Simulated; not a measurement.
**CaIr2: one candidate of a structure search**

The task: take a trial cell of CaIr2 to zero force and stress.

Program: an electronic-structure code. Level of theory: DFT PBE, scalar-relativistic, plane waves, PAW. These are calculated values, not measurements.

**1. Starting point**

Symmetry: C2/m, No. 12, monoclinic system. Conventional cell: a = 5.529 Å, b = 3.193 Å, c = 8.128 Å, α = 90.00°, β = 102.64°, γ = 90.00°. Ca (site symmetry 2/m) is surrounded by 6 Ir at 2.26 Å. Ir (site symmetry m) is surrounded by 3 Ca at 2.26 Å.

Cell or atoms stand a little off a more symmetric structure (R-3m at a tolerance of 0.3 Å), so results at this geometry aren't those of that ideal crystal.

Coordinates:

```
Ca Ir
1.0
     2.76465   -1.59671    0.00000
     2.76465    1.59671    0.00000
    -1.77856    0.00000    7.93108
Ca Ir
1 2
Direct
  0.00000 0.00000 0.00000
  0.38625 0.38625 0.16477
  0.61375 0.61375 0.83523
```

The cell is invented: species swapped into a database cell of TiS2 (C2/m, No. 12), with Ca on the Ti sites and Ir on the S sites. Lengths come from tabulated atomic sizes and are only a guess.

**2. Probe: one point on a coarse mesh**

File input.yaml:

```yaml
crystal:
  lattice:
    - [2.76465243, -1.59671389, 0.0]
    - [2.76465243, 1.59671389, 0.0]
    - [-1.77855869, 0.0, 7.93107912]
  atoms:
    - { symbol: Ca, position: [0.0, 0.0, 0.0] }
    - { symbol: Ir, position: [0.3862451, 0.3862451, 0.16476952] }
    - { symbol: Ir, position: [0.6137549, 0.6137549, 0.83523048] }
basis:
  ecutwfc: 420
kpoints:
  mp_grid: { grid: [6, 6, 2] }
hamiltonian:
  xc: pbe
scf:
  occupations: { method: gaussian, width: 0.1 }
  lower_state_search: "off"
output:
  forces: true
  stress: true
  eigenvalues: true
```

On the command line:

```
$ dft run input.yaml --threads 1 --pin off --max-ram 2560MiB --backend cpu --events-out ev --progress --plain --runs-dir out
```

The program printed, shortened:

```text
[...]
SCF converged after 8 iterations
Free energy (F): -25676.080763 eV
[...]
E sigma→0 (E₀):  -25676.062314 eV
Entropy (-TS):   -0.036897 eV (-12.299 meV/atom)
Fermi energy:    10.857059 eV
[...]
--- Forces (eV/Å), atoms counted from 1 ---
  atom   1  Ca     0.00000000     0.00000000     0.00000000
  atom   2  Ir     0.02160544     0.00000000     9.03865047
  atom   3  Ir    -0.02160544     0.00000000    -9.03865047
[...]
--- Stress (GPa, compression-positive) ---
       32.289137       0.000000       0.175743
        0.000000      32.190375       0.000000
        0.175751       0.000000      53.289805
  P = ⅓ Tr σ = 39.2564 GPa (392.564 kbar)
--- Band table (eV; the first three rows and the last of 26) ---
  k-point 0: bands = ["-80.1246", "-80.1206", "-37.1966", "-37.1926", "-37.1918", "-37.1844", "-37.1833", "-37.0419", "-27.4408", "-9.3553", "-8.8262", "-8.8261", "5.6130", "7.1638", "7.2155", "7.6414", "7.6448", "7.9553", "7.9563", "9.3718", "9.3740", "10.2986", "10.9884", "10.9907", [...]
[...]
```

Run time: 2.8 s. Hardware: 1 thread of Arm Neoverse V2, shared host; peak memory 0.34 GiB.

From the probe: pressure 39.3 GPa, largest force 9.04 eV/Å, gap on this mesh none (metal). A guess like this is first relaxed loosely on the coarse mesh.

[end of part 1 of 4]
